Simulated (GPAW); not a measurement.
The system is Ga.

```
CELL_PARAMETERS angstrom
-2.99241 2.99241 2.99241
2.99241 -2.99241 2.99241
2.99241 2.99241 -2.99241
ATOMIC_POSITIONS crystal
Ga 0.37500 0.62500 0.75000
Ga 0.62500 0.75000 0.37500
Ga 0.87500 0.25000 0.12500
Ga 0.75000 0.37500 0.62500
Ga 0.12500 0.87500 0.25000
Ga 0.25000 0.12500 0.87500
```

This isn't the form of Ga at room conditions, which is orthorhombic.

| Item | Value |
| --- | --- |
| Program | GPAW 26.7.0 |
| Task | relaxation of cell and atoms |
| Functional | PBEsol |
| Dispersion | D3(BJ) |
| Potentials or basis | PAW data sets generated in the run's folder for this functional |
| Cutoff | 600 eV |
| Basis | pw |
| k mesh | 6 × 6 × 6 |
| Occupations | fermi-dirac, width 0.05 eV |
| Spin | no spin polarisation |

At the start: pressure -3.0 GPa; volume 17.86 Å³/atom.

Problem. Where does the relaxation end?

Solution. Over 4 steps the energy falls by 8.5 meV/atom and the volume is 17.03 Å³/atom (-4.7 %); space group I-43d (No. 220, to 0.05 Å).

The path:
```tsv
step	energy change (eV)	largest force (eV/Å)	pressure (GPa)	volume (Å³)
1	0.0000	0.0000	-3.00	107.18
2	-0.0047	0.0000	-2.87	106.93
3	-0.0505	0.0000	0.27	101.76
4	-0.0507	0.0000	-0.02	102.17
```

Final structure:
```
Ga
1.0
    -2.94506    2.94506    2.94506
     2.94506   -2.94506    2.94506
     2.94506    2.94506   -2.94506
Ga
6
Cartesian
  2.9451 1.4725 0.7363
  1.4725 0.7363 2.9451
  -1.4725 2.2088 2.9451
  0.7363 2.9451 1.4725
  2.9451 -1.4725 2.2088
  2.2088 2.9451 -1.4725
```

Caveat: the real-space grid changes only in steps as the cell moves; pairwise dispersion overbinds metals, which lowers pressure and volume.

The PBEsol+D3(BJ) cell relaxation behind this (6 atoms in its input) needed 3.5 min of wall time on one thread of Arm Neoverse V1. The host was shared with other jobs.
